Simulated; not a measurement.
**NaB: a listed cell, distorted in several ways**

How do energy, forces, pressure and gap of NaB change under further strains and shifts, swapped elements, distortions that keep the symmetry, other functionals? Each case is one self-consistent run.

Program: an electronic-structure code. Level of theory: DFT PBE, scalar-relativistic, plane waves, PAW. These are calculated values, not measurements.

## Step 1: The starting structure

Symmetry: Fm-3m, No. 225, cubic system. Conventional cell: a = 5.368 Å, b = 5.368 Å, c = 5.368 Å, α = 90.00°, β = 90.00°, γ = 90.00°. Na (site symmetry m-3m) is surrounded by 6 B at 2.68 Å. B (site symmetry m-3m) is surrounded by 6 Na at 2.68 Å.

Coordinates:

```cif
data_structure
_symmetry_space_group_name_H-M 'Fm-3m'
_symmetry_Int_Tables_number 225
_cell_length_a 5.3677
_cell_length_b 5.3677
_cell_length_c 5.3677
_cell_angle_alpha 90.000
_cell_angle_beta 90.000
_cell_angle_gamma 90.000
_cell_volume 154.66
loop_
_atom_site_label
_atom_site_type_symbol
_atom_site_symmetry_multiplicity
_atom_site_Wyckoff_symbol
_atom_site_fract_x
_atom_site_fract_y
_atom_site_fract_z
_atom_site_occupancy
Na1 Na 4 a 0.00000 0.00000 0.00000 1
B1 B 4 b 0.50000 0.00000 0.00000 1
```

The structure comes from the Materials Project (structure only).

## Step 2: A distortion that keeps the symmetry

What differs from the listed cell: strain xx, yy, zz, yz, xz, xy = +3.7, +3.7, +3.7, +0.0, +0.0, +0.0 %.

input.yaml reads:

```yaml
crystal:
  lattice:
    - [0.0, 2.7834405399, 2.7834405399]
    - [2.7834405399, 0.0, 2.7834405399]
    - [2.7834405399, 2.7834405399, 0.0]
  atoms:
    - { symbol: Na, position: [0.0, 0.0, 0.0] }
    - { symbol: B, position: [0.5, 0.5, 0.5] }
basis:
  ecutwfc: 420
kpoints:
  mp_grid: { grid: [14, 14, 14] }
hamiltonian:
  xc: pbe
scf:
  occupations: { method: gaussian, width: 0.1 }
output:
  forces: true
  stress: true
  eigenvalues: true
```

Launch:

```bash
> dft run input.yaml --threads 1 --pin off --max-ram 1331MiB --backend cpu --events-out ev --progress --plain --runs-dir out
```

Output, shortened:

```text
Warning: RAYON_NUM_THREADS=1 ignored (pool sized by the plan → 1); use --threads N
[...]
Pseudopotentials: kind: paw
Pseudopotential: Na, paw, valence charge 9, recommended cutoff 420 eV (normal), Na.paw
Pseudopotential: B, paw, valence charge 3, recommended cutoff 420 eV (normal), B.paw
Functional definition: PBE
[...]
Crystal: 2 atoms, lattice volume = 43.130 Å³
Basis set: ecut = 420 eV, 869 PW (Γ), exchange–correlation on 54×54×54 points (8 copies of the dense FFT grid, shifted against one another)
Bands: 10, of which v1, the nominal top of the filled ones, is band 6 counted from 1 (5 counted from 0)
Symmetry: 48 space group operations
Space group: Fm-3m (ITA 225), of the structure as read, at distance tolerance 3.5e-5 Å
k-points: 104 of 2744
[...]
SCF iter   1: F=—  HF=-1638.595411 eV  |F-HF|=—  |Δ(HF+E_count)|=         —  Δρ=2.42e-3  dr2=4.74e-3  ethr=1.77e-3  ⟨swp⟩=5.3  Hψ=5713  notcnv=0
[...]
SCF iter   6: F=-1638.594185 eV  HF=-1638.594185 eV  |F-HF|=1.25e-8  |Δ(HF+E_count)|=   3.92e-8  Δρ=5.52e-6  dr2=1.90e-8  ethr=8.33e-10  ⟨swp⟩=5.2  Hψ=4444  notcnv=0
[...]
SCF converged after 6 iterations
Free energy (F): -1638.594185 eV
[...]
E sigma→0 (E₀):  -1638.590846 eV
Entropy (-TS):   -0.006678 eV (-3.339 meV/atom)
Fermi energy:    2.072764 eV
[...]
--- Forces (eV/Å), atoms counted from 1 ---
  atom   1  Na    -0.00000000     0.00000000    -0.00000000
  atom   2  B      0.00000000     0.00000000     0.00000000
[...]
--- Stress (GPa, compression-positive) ---
       -2.161894       0.000000       0.000000
        0.000000      -2.161894      -0.000000
       -0.000000      -0.000000      -2.161894
  P = ⅓ Tr σ = -2.1619 GPa (-21.619 kbar)
--- Band table (eV; the first three rows and the last of 104) ---
  k-point 0: bands = ["-49.2141", "-21.1317", "-21.1317", "-21.1317", "-4.7787", "4.2048", "4.2048", "4.2048", "8.4476", "11.8693"]
[...]
```

It took 1.2 s on 1 thread of an x86-64 CPU, shared host; peak memory 0.44 GiB.

## Step 3: Functional and cell changed: r2SCAN

What differs from the listed cell: strain xx, yy, zz, yz, xz, xy = -0.1, -0.1, -0.1, +0.0, +0.0, +0.0 %.

input.yaml reads:

```yaml
crystal:
  lattice:
    - [0.0, 2.6805678411, 2.6805678411]
    - [2.6805678411, 0.0, 2.6805678411]
    - [2.6805678411, 2.6805678411, 0.0]
  atoms:
    - { symbol: Na, position: [0.0, 0.0, 0.0] }
    - { symbol: B, position: [0.5, 0.5, 0.5] }
basis:
  ecutwfc: 500
kpoints:
  mp_grid: { grid: [14, 14, 14] }
hamiltonian:
  xc: r2scan
scf:
  occupations: { method: gaussian, width: 0.1 }
output:
  forces: true
  stress: true
  eigenvalues: true
```

Launch:

```bash
> dft run input.yaml --threads 1 --pin off --max-ram 1331MiB --backend cpu --events-out ev --progress --plain --runs-dir out
```

Output, shortened:

```text
Warning: RAYON_NUM_THREADS=1 ignored (pool sized by the plan → 1); use --threads N
[...]
[... 1 set-up line as earlier in the session ...]
Pseudopotential: Na, paw, valence charge 9, recommended cutoff 500 eV (meta_gga), Na.paw
Pseudopotential: B, paw, valence charge 3, recommended cutoff 500 eV (meta_gga), B.paw
Functional definition: r2SCAN
[...]
Crystal: 2 atoms, lattice volume = 38.522 Å³
Basis set: ecut = 500 eV, 941 PW (Γ), exchange–correlation on 120×120×120 points (64 copies of the dense FFT grid, shifted against one another)
Bands: 10, of which v1, the nominal top of the filled ones, is band 6 counted from 1 (5 counted from 0)
[... 1 set-up line as earlier in the session ...]
Space group: Fm-3m (ITA 225), of the structure as read, at distance tolerance 3.4e-5 Å
k-points: 104 of 2744
[...]
SCF iter   1: F=—  HF=-1641.418341 eV  |F-HF|=—  |Δ(HF+E_count)|=         —  Δρ=6.46e-3  dr2=7.93e-3  dr2_τ=3.94e-3  ethr=1.77e-3  ⟨swp⟩=5.1  Hψ=5956  notcnv=0
[...]
SCF iter   6: F=-1641.425121 eV  HF=-1641.425121 eV  |F-HF|=1.27e-11  |Δ(HF+E_count)|=   5.77e-8  Δρ=1.20e-6  dr2=1.99e-10  dr2_τ=8.11e-11  ethr=1.16e-10  ⟨swp⟩=3.2  Hψ=3956  notcnv=0
[...]
SCF converged after 6 iterations
Free energy (F): -1641.425121 eV
[...]
E sigma→0 (E₀):  -1641.422402 eV
Entropy (-TS):   -0.005439 eV (-2.720 meV/atom)
Fermi energy:    2.736383 eV
[...]
--- Forces (eV/Å), atoms counted from 1 ---
  atom   1  Na    -0.00000000     0.00000000    -0.00000000
  atom   2  B      0.00000000    -0.00000000     0.00000000
[...]
--- Stress (GPa, compression-positive) ---
       -0.123741       0.000000       0.000000
       -0.000000      -0.123741       0.000000
        0.000000       0.000000      -0.123741
  P = ⅓ Tr σ = -0.1237 GPa (-1.237 kbar)
--- Band table (eV; the first three rows and the last of 104) ---
  k-point 0: bands = ["-50.8903", "-21.3071", "-21.3071", "-21.3071", "-4.9794", "5.2971", "5.2971", "5.2971", "10.9428", "13.5194"]
[...]
```

Wall time 1.9 s (1 thread of an x86-64 CPU, shared host); peak memory 0.56 GiB.

## Step 4: One element swapped, cell strained: B → Al, first probe

What differs from the listed cell: Al takes all sites of B, and lengths are scaled by 1.089 as a first guess of the size; strain xx, yy, zz, yz, xz, xy = +2.1, +2.1, +2.1, +0.0, +0.0, +0.0 %.

input.yaml reads:

```yaml
crystal:
  lattice:
    - [0.0, 2.982832146, 2.982832146]
    - [2.982832146, 0.0, 2.982832146]
    - [2.982832146, 2.982832146, 0.0]
  atoms:
    - { symbol: Na, position: [0.0, 0.0, 0.0] }
    - { symbol: Al, position: [0.5, 0.5, 0.5] }
basis:
  ecutwfc: 420
kpoints:
  mp_grid: { grid: [6, 6, 6] }
hamiltonian:
  xc: pbe
scf:
  occupations: { method: gaussian, width: 0.1 }
output:
  forces: true
  stress: true
  eigenvalues: true
```

Launch:

```bash
> dft run input.yaml --threads 1 --pin off --max-ram 1331MiB --backend cpu --events-out ev --progress --plain --runs-dir out
```

Output, shortened:

```text
Warning: RAYON_NUM_THREADS=1 ignored (pool sized by the plan → 1); use --threads N
[...]
[... 2 set-up lines as earlier in the session ...]
Pseudopotential: Al, paw, valence charge 3, recommended cutoff 420 eV (normal), Al.paw
[... 1 set-up line as earlier in the session ...]
[...]
Crystal: 2 atoms, lattice volume = 53.078 Å³
Basis set: ecut = 420 eV, 1037 PW (Γ), exchange–correlation on 60×60×60 points (8 copies of the dense FFT grid, shifted against one another)
Bands: 10, of which v1, the nominal top of the filled ones, is band 6 counted from 1 (5 counted from 0)
[... 1 set-up line as earlier in the session ...]
Space group: Fm-3m (ITA 225), of the structure as read, at distance tolerance 3.8e-5 Å
k-points: 16 of 216
[...]
SCF iter   1: F=—  HF=-2022.581150 eV  |F-HF|=—  |Δ(HF+E_count)|=         —  Δρ=1.59e-3  dr2=2.94e-3  ethr=1.77e-3  ⟨swp⟩=5.0  Hψ=1016  notcnv=0
[...]
SCF iter   6: F=-2022.580334 eV  HF=-2022.580334 eV  |F-HF|=1.14e-10  |Δ(HF+E_count)|=   5.10e-8  Δρ=4.94e-7  dr2=8.10e-11  ethr=8.33e-10  ⟨swp⟩=4.9  Hψ=512  notcnv=0
[...]
SCF converged after 6 iterations
Free energy (F): -2022.580334 eV
[...]
E sigma→0 (E₀):  -2022.577527 eV
Entropy (-TS):   -0.005613 eV (-2.807 meV/atom)
Fermi energy:    3.339728 eV
[...]
--- Forces (eV/Å), atoms counted from 1 ---
  atom   1  Na    -0.00000000     0.00000000     0.00000000
  atom   2  Al     0.00000000    -0.00000000    -0.00000000
[...]
--- Stress (GPa, compression-positive) ---
        1.868665       0.000000       0.000000
       -0.000000       1.868665       0.000000
        0.000000       0.000000       1.868665
  P = ⅓ Tr σ = 1.8687 GPa (18.687 kbar)
--- Band table (eV; the first three rows and the last of 16) ---
  k-point 0: bands = ["-48.9130", "-20.8410", "-20.8410", "-20.8410", "-3.2538", "6.9625", "6.9625", "6.9625", "9.4895", "9.4895"]
[...]
```

It took 0.5 s on 1 thread of an x86-64 CPU, shared host; peak memory 0.38 GiB.

## Step 5: Substitution of an element, cell strained: B → Al

input.yaml, as its differences from that of step 4:

```diff
@@ -11,3 +11,3 @@
 kpoints:
-  mp_grid: { grid: [6, 6, 6] }
+  mp_grid: { grid: [12, 12, 12] }
 hamiltonian:
@@ -20 +20,2 @@
   eigenvalues: true
+  populations: true
```

Launch:

```bash
> dft run input.yaml --threads 1 --pin off --max-ram 1331MiB --backend cpu --events-out ev --progress --plain --runs-dir out
```

Output, shortened:

```text
Warning: RAYON_NUM_THREADS=1 ignored (pool sized by the plan → 1); use --threads N
[...]
[... 4 set-up lines as earlier in the session ...]
[...]
Crystal: 2 atoms, lattice volume = 53.078 Å³
Basis set: ecut = 420 eV, 1037 PW (Γ), exchange–correlation on 60×60×60 points (8 copies of the dense FFT grid, shifted against one another)
Bands: 10, of which v1, the nominal top of the filled ones, is band 6 counted from 1 (5 counted from 0)
[... 2 set-up lines as earlier in the session ...]
k-points: 72 of 1728
[...]
SCF iter   1: F=—  HF=-2022.618766 eV  |F-HF|=—  |Δ(HF+E_count)|=         —  Δρ=1.37e-3  dr2=2.05e-3  ethr=1.77e-3  ⟨swp⟩=5.1  Hψ=4590  notcnv=0
[...]
SCF iter   6: F=-2022.618271 eV  HF=-2022.618271 eV  |F-HF|=1.37e-9  |Δ(HF+E_count)|=   2.60e-7  Δρ=5.44e-6  dr2=2.06e-8  ethr=8.33e-10  ⟨swp⟩=3.7  Hψ=2861  notcnv=0
[...]
SCF converged after 6 iterations
Free energy (F): -2022.618271 eV
[...]
E sigma→0 (E₀):  -2022.614465 eV
Entropy (-TS):   -0.007610 eV (-3.805 meV/atom)
Fermi energy:    3.255016 eV
[...]
--- Forces (eV/Å), atoms counted from 1 ---
  atom   1  Na     0.00000000     0.00000000    -0.00000000
  atom   2  Al     0.00000000    -0.00000000     0.00000000
[...]
--- Stress (GPa, compression-positive) ---
        1.783093       0.000000      -0.000000
        0.000000       1.783093       0.000000
        0.000000       0.000000       1.783093
  P = ⅓ Tr σ = 1.7831 GPa (17.831 kbar)
--- Band table (eV; the first three rows and the last of 72) ---
  k-point 0: bands = ["-48.8844", "-20.8131", "-20.8131", "-20.8131", "-3.2586", "6.9552", "6.9552", "6.9552", "9.4869", "9.4869"]
[...]
--- Löwdin populations: 2 sites ---
  site symbol       q [e]
     0     Na      8.4061
     1     Al      3.5612
  spilling = 0.002730 (of n_electrons = 12.000000)
```

Run time: 1 s. Hardware: 1 thread of an x86-64 CPU, shared host; peak memory 0.43 GiB.

Site by site:

| atom | Löwdin electrons |
| --- | --- |
| Na1 | 8.41 |
| Al2 | 3.56 |

## Step 6: A distortion that keeps the symmetry

What differs from the listed cell: strain xx, yy, zz, yz, xz, xy = +2.9, +2.9, +2.9, +0.0, +0.0, +0.0 %.

input.yaml reads:

```yaml
crystal:
  lattice:
    - [0.0, 2.7628552647, 2.7628552647]
    - [2.7628552647, 0.0, 2.7628552647]
    - [2.7628552647, 2.7628552647, 0.0]
  atoms:
    - { symbol: Na, position: [0.0, 0.0, 0.0] }
    - { symbol: B, position: [0.5, 0.5, 0.5] }
basis:
  ecutwfc: 420
kpoints:
  mp_grid: { grid: [14, 14, 14] }
hamiltonian:
  xc: pbe
scf:
  occupations: { method: gaussian, width: 0.1 }
output:
  forces: true
  stress: true
  eigenvalues: true
```

Launch:

```bash
> dft run input.yaml --threads 1 --pin off --max-ram 1331MiB --backend cpu --events-out ev --progress --plain --runs-dir out
```

Output, shortened:

```text
Warning: RAYON_NUM_THREADS=1 ignored (pool sized by the plan → 1); use --threads N
[...]
[... 4 set-up lines as earlier in the session ...]
[...]
Crystal: 2 atoms, lattice volume = 42.180 Å³
Basis set: ecut = 420 eV, 869 PW (Γ), exchange–correlation on 54×54×54 points (8 copies of the dense FFT grid, shifted against one another)
Bands: 10, of which v1, the nominal top of the filled ones, is band 6 counted from 1 (5 counted from 0)
[... 2 set-up lines as earlier in the session ...]
k-points: 104 of 2744
[...]
SCF iter   1: F=—  HF=-1638.607591 eV  |F-HF|=—  |Δ(HF+E_count)|=         —  Δρ=2.78e-3  dr2=6.08e-3  ethr=1.77e-3  ⟨swp⟩=5.4  Hψ=5720  notcnv=0
[...]
SCF iter   6: F=-1638.605902 eV  HF=-1638.605902 eV  |F-HF|=1.25e-8  |Δ(HF+E_count)|=   7.81e-8  Δρ=5.68e-6  dr2=1.92e-8  ethr=8.33e-10  ⟨swp⟩=5.5  Hψ=4624  notcnv=0
[...]
SCF converged after 6 iterations
Free energy (F): -1638.605902 eV
[...]
E sigma→0 (E₀):  -1638.602627 eV
Entropy (-TS):   -0.006551 eV (-3.275 meV/atom)
Fermi energy:    2.195049 eV
[...]
--- Forces (eV/Å), atoms counted from 1 ---
  atom   1  Na    -0.00000000     0.00000000    -0.00000000
  atom   2  B      0.00000000    -0.00000000     0.00000000
[...]
--- Stress (GPa, compression-positive) ---
       -1.781094       0.000000       0.000000
       -0.000000      -1.781094      -0.000000
       -0.000000       0.000000      -1.781094
  P = ⅓ Tr σ = -1.7811 GPa (-17.811 kbar)
--- Band table (eV; the first three rows and the last of 104) ---
  k-point 0: bands = ["-49.0570", "-20.9748", "-20.9748", "-20.9748", "-4.7168", "4.3729", "4.3729", "4.3729", "8.7727", "12.0797"]
[...]
```

Wall time 0.98 s (1 thread of an x86-64 CPU, shared host); peak memory 0.45 GiB.

(Continued in part 2 of 2.)
